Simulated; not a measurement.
**GaAs: stress in a strained cell**

GaAs is deformed so: equal xx and yy strain of -2 %. What stress and forces result, by LAPW, PAW and all-electron datasets made for the crystal?

Program: an electronic-structure code. Level of theory: DFT PBE, scalar-relativistic. These are calculated values, not measurements.

**1. The structure to begin with**

Symmetry: F-43m, No. 216, cubic system. The conventional cell has a = 5.654 Å, b = 5.654 Å, c = 5.654 Å, α = 90.00°, β = 90.00°, γ = 90.00°. Ga (site symmetry -43m) has 4 As at 2.45 Å as nearest neighbours. As (site symmetry -43m) has 4 Ga at 2.45 Å as nearest neighbours.

As a file:

```
Ga As
1.0
     0.00000    2.82685    2.82685
     2.82685    0.00000    2.82685
     2.82685    2.82685    0.00000
Ga As
1 1
Direct
  0.00000 0.00000 0.00000
  0.75000 0.75000 0.75000
```

Atoms are numbered in the order of the input: Ga1, As2.

**2. After the deformation**

Space group F-43m before, I-4m2 after.

**3. LAPW, all electrons**

input.yaml reads:

```yaml
crystal:
  lattice:
    - [0.0, 2.770313, 2.82685]
    - [2.770313, 0.0, 2.82685]
    - [2.770313, 2.770313, 0.0]
  atoms:
    - { symbol: Ga, position: [0.0, 0.0, 0.0] }
    - { symbol: As, position: [0.75, 0.75, 0.75] }
kpoints:
  mp_grid: { grid: [11, 11, 11] }
  band_path:
    path:
      - [0.0, 0.0, 0.0]
      - [0.5, 0.0, 0.5]
      - [0.75, 0.25, 0.5]
      - [0.5, 0.5, 0.5]
      - [0.0, 0.0, 0.0]
      - [0.5, 0.5, 0.0]
      - [0.62995, 0.62995, 0.2599]
      - [0.37005, 0.37005, 0.7401]
      - [0.0, 0.0, 0.0]
    npoints: 5
scf:
  occupations: { method: fermi_dirac, width: 0.05 }
hamiltonian:
  xc: pbe
  pseudopotentials: { kind: all_electron, lapw: { basis_error: 0.0005 } }
output:
  forces: true
  stress: true
  eigenvalues: true
```

On the command line:

```sh
$ dft run input.yaml --threads 1 --pin off --max-ram 3072MiB --backend cpu --events-out ev --progress --plain --runs-dir out
```

Standard output, cut to the lines that bear on the results:

```text
LAPW: plane waves up to 9.624 Å⁻¹, error target 5.0e-4 eV per atom; small_component_spin mean_spin; Ga in spheres of 1.216 Å, 21 of its electrons in bands, Dirac shells []; As in spheres of 1.199 Å, 23 of its electrons in bands, Dirac shells []
[...]
Pseudopotentials: kind: all_electron
Pseudopotential: Ga, LAPW, valence charge 21, Koelling and Harmon's equation, gaussian nucleus
Pseudopotential: As, LAPW, valence charge 23, Koelling and Harmon's equation, gaussian nucleus
Functional definition: PBE
[...]
Crystal: 2 atoms, lattice volume = 43.390 Å³
Basis set: ecut = 352.8664609580197 eV, 645 PW (Γ), exchange–correlation at level 2
Bands: 27, of which v1, the nominal top of the filled ones, is band 22 counted from 1 (21 counted from 0)
Symmetry: 8 space group operations
Space group: I-4m2 (ITA 119), of the structure as read, at distance tolerance 3.5e-5 Å
k-points: 126 of 1331 (time reversal used)
[...]
SCF iter   1: F=—  HF=-114424.564572 eV  |F-HF|=—  |Δ(HF+E_count)|=         —  Δρ=3.20e-2  dr2=5.94e-1  ethr=1.35e-3  ⟨swp⟩=2.0  Hψ=20956  notcnv=0
[...]
the basis was enlarged: its passes take 294.3 KiB over the memory plan, 1 of 1 planned eigensolver slots
[...]
SCF iter   7: F=-114424.398421 eV  HF=-114424.398420 eV  |F-HF|=1.70e-7  |Δ(HF+E_count)|=   4.95e-6  Δρ=1.45e-5  dr2=7.45e-8  ethr=5.24e-9  ⟨swp⟩=3.0  Hψ=9954  notcnv=0
[...]
NSCF: frozen V_eff on 41 k-points
SCF converged after 7 iterations
Free energy (F): -114424.398421 eV
[...]
E sigma→0 (E₀):  -114424.398420 eV
Entropy (-TS):   -0.000001 eV (-0.000 meV/atom)
Fermi energy:    10.422693 eV
[...]
--- Forces (eV/Å), atoms counted from 1 ---
  atom   1  Ga     0.00000000     0.00000000     0.00000000
  atom   2  As    -0.00000000     0.00000000     0.00000000
[...]
--- Stress (GPa, compression-positive) ---
        7.050075       0.000000       0.000000
        0.000000       7.050075       0.000000
        0.000000       0.000000       5.805773
  P = ⅓ Tr σ = 6.6353 GPa (66.353 kbar)
--- Band table (eV; the first three rows and the last of 126) ---
[...]
```

It took 35 s on 1 thread of Intel Xeon 6975P-C (Granite Rapids), shared host; peak memory 0.62 GiB.

In short: pressure 6.64 GPa; gap 0.78 eV, direct at Γ.

**4. PAW with frozen cores**

input.yaml reads:

```yaml
crystal:
  lattice:
    - [0.0, 2.770313, 2.82685]
    - [2.770313, 0.0, 2.82685]
    - [2.770313, 2.770313, 0.0]
  atoms:
    - { symbol: Ga, position: [0.0, 0.0, 0.0] }
    - { symbol: As, position: [0.75, 0.75, 0.75] }
kpoints:
  mp_grid: { grid: [11, 11, 11] }
scf:
  occupations: { method: fermi_dirac, width: 0.05 }
hamiltonian:
  xc: pbe
  pseudopotentials: { kind: paw }
output:
  forces: true
  stress: true
  eigenvalues: true
  efg: { contact_densities: true }
```

On the command line:

```sh
$ dft run input.yaml --threads 1 --pin off --max-ram 3072MiB --backend cpu --events-out ev --progress --plain --runs-dir out
```

Standard output, cut to the lines that bear on the results:

```text
[...]
Pseudopotentials: kind: paw
Pseudopotential: Ga, paw, valence charge 13, recommended cutoff 420 eV (normal)
Pseudopotential: As, paw, valence charge 15, recommended cutoff 420 eV (normal)
[... 1 set-up line as earlier in the session ...]
[...]
Crystal: 2 atoms, lattice volume = 43.390 Å³
Basis set: ecut = 420 eV, 869 PW (Γ), exchange–correlation on 54×54×54 points (8 copies of the dense FFT grid, shifted against one another)
Bands: 18, of which v1, the nominal top of the filled ones, is band 14 counted from 1 (13 counted from 0)
[... 2 set-up lines as earlier in the session ...]
k-points: 126 of 1331 (time reversal used)
[...]
SCF iter   1: F=—  HF=-8639.782498 eV  |F-HF|=—  |Δ(HF+E_count)|=         —  Δρ=1.77e-3  dr2=2.26e-3  ethr=1.77e-3  ⟨swp⟩=5.8  Hψ=10971  notcnv=0
[...]
  atom   1  Ga    -0.00000000    -0.00000000    -0.00000000
  atom   2  As     0.00000000     0.00000000     0.00000000
[...]
--- Stress (GPa, compression-positive) ---
        7.052050       0.000000      -0.000000
       -0.000000       7.052050       0.000000
        0.000000       0.000000       5.808159
  P = ⅓ Tr σ = 6.6374 GPa (66.374 kbar)
--- PAW observables at the nuclei: V_zz in 10²¹ V/m², potentials from the cell's mean, atoms counted from 1 ---
  atom   1  Ga V_zz =    -0.368114   η = 0.0000   by run symmetry: allowed
            electrostatic potential = -4131.353975 V   contact ρ = 187418.436298 e/Å³
  atom   2  As V_zz =    +0.559022   η = 0.0000   by run symmetry: allowed
            electrostatic potential = -4515.132658 V   contact ρ = 235491.471793 e/Å³
--- Band table (eV; the first three rows and the last of 126) ---
  k-point 0: bands = ["-26.4438", "-26.4438", "-26.4417", "-26.4331", "-26.4304", "-6.1157", "-6.1105", "-6.1105", "-6.0241", "-6.0217", "-4.2807", "8.6619", "8.7854", "8.7854", "9.5646", "12.4787", "12.4787", "12.5323"]
[...]
```

It took 4.7 s on 1 thread of Intel Xeon 6975P-C (Granite Rapids), shared host; peak memory 0.48 GiB.

In short: pressure 6.64 GPa; gap on the k mesh 0.78 eV (an odd mesh misses the zone boundary); Vzz Ga1 -0.37 (η = 0.00), As2 0.56 (η = 0.00) (10²¹ V/m²).

**5. All-electron PAW on datasets made for the crystal**

Changes to input.yaml since step 4:

```diff
@@ -14,3 +14,3 @@
   xc: pbe
-  pseudopotentials: { kind: paw }
+  pseudopotentials: { kind: all_electron, datasets: crystal }
 output:
```

On the command line:

```sh
$ dft run input.yaml --threads 1 --pin off --max-ram 3072MiB --backend cpu --events-out ev --progress --plain --runs-dir out
```

Standard output, cut to the lines that bear on the results:

```text
[...]
[... 1 set-up line as earlier in the session ...]
Pseudopotential: Ga, paw, valence charge 13, recommended cutoff 220 eV (normal), Koelling and Harmon's equation, gaussian nucleus
Pseudopotential: As, paw, valence charge 15, recommended cutoff 220 eV (normal), Koelling and Harmon's equation, gaussian nucleus
[... 1 set-up line as earlier in the session ...]
[...]
Crystal: 2 atoms, lattice volume = 43.390 Å³
Basis set: ecut = 220 eV, 331 PW (Γ), exchange–correlation on 48×48×48 points (8 copies of the dense FFT grid, shifted against one another)
Bands: 13, of which v1, the nominal top of the filled ones, is band 9 counted from 1 (8 counted from 0)
[... 2 set-up lines as earlier in the session ...]
k-points: 126 of 1331 (time reversal used)
[...]
  atom   1  Ga    -0.00000000    -0.00000000     0.00000000
  atom   2  As     0.00000000     0.00000000     0.00000000
[...]
--- Stress (GPa, compression-positive) ---
        7.048729       0.000000       0.000000
        0.000000       7.048729       0.000000
       -0.000000       0.000000       5.804423
  P = ⅓ Tr σ = 6.6340 GPa (66.340 kbar)
  It holds what live shells' own plane waves past their cutoff add
--- PAW observables at the nuclei: V_zz in 10²¹ V/m², potentials from the cell's mean, atoms counted from 1 ---
  atom   1  Ga V_zz =    -0.372461   η = 0.0000   by run symmetry: allowed
            electrostatic potential = -4131.314928 V   contact ρ = 187488.136091 e/Å³
  atom   2  As V_zz =    +0.547137   η = 0.0000   by run symmetry: allowed
            electrostatic potential = -4515.052892 V   contact ρ = 235562.790215 e/Å³
--- Band table (eV; the first three rows and the last of 126) ---
  k-point 0: bands = ["-4.8932", "-4.8883", "-4.8883", "-4.8022", "-4.8002", "-3.0618", "9.8792", "10.0026", "10.0026", "10.7878", "13.6977"]
[...]
```

Wall time 11 s (1 thread of Intel Xeon 6975P-C (Granite Rapids), shared host); peak memory 0.67 GiB.

This run gives: pressure 6.63 GPa; gap on the k mesh 0.79 eV (an odd mesh misses the zone boundary); Vzz Ga1 -0.37 (η = 0.00), As2 0.55 (η = 0.00) (10²¹ V/m²).

**6. Side by side**

Stress (GPa, compression positive):

```tsv
method	xx	yy	zz	yz	xz	xy
LAPW	7.05	7.05	5.81	0.00	0.00	0.00
PAW	7.05	7.05	5.81	0.00	0.00	0.00
crystal datasets	7.05	7.05	5.80	0.00	0.00	0.00
```

| method | pressure (GPa) | gap on the k mesh (eV) | Vzz Ga1 (10²¹ V/m²) | Vzz As2 (10²¹ V/m²) | SCF cycles, all passes |
| --- | --- | --- | --- | --- | --- |
| LAPW | 6.64 | 0.78 | – | – | 7 |
| PAW | 6.64 | 0.78 | -0.37 | 0.56 | 6 |
| crystal datasets | 6.63 | 0.79 | -0.37 | 0.55 | 9 |

**7. Summary of results**

| quantity | value |
| --- | --- |
| pressure | LAPW 6.64, PAW 6.64, crystal datasets 6.63 GPa |
| largest shear or deviatoric stress (LAPW) | 0.83 GPa |

**Reading.** The largest part of the stress beyond the pressure is 0.83 GPa in size, in the zz component; the atoms are carried along and not relaxed. No run of the undeformed cell stands beside it, so the pressure holds what the given cell had before the change. PAW: stress within 0.01 GPa of LAPW. Crystal datasets: stress within 0.01 GPa of LAPW.
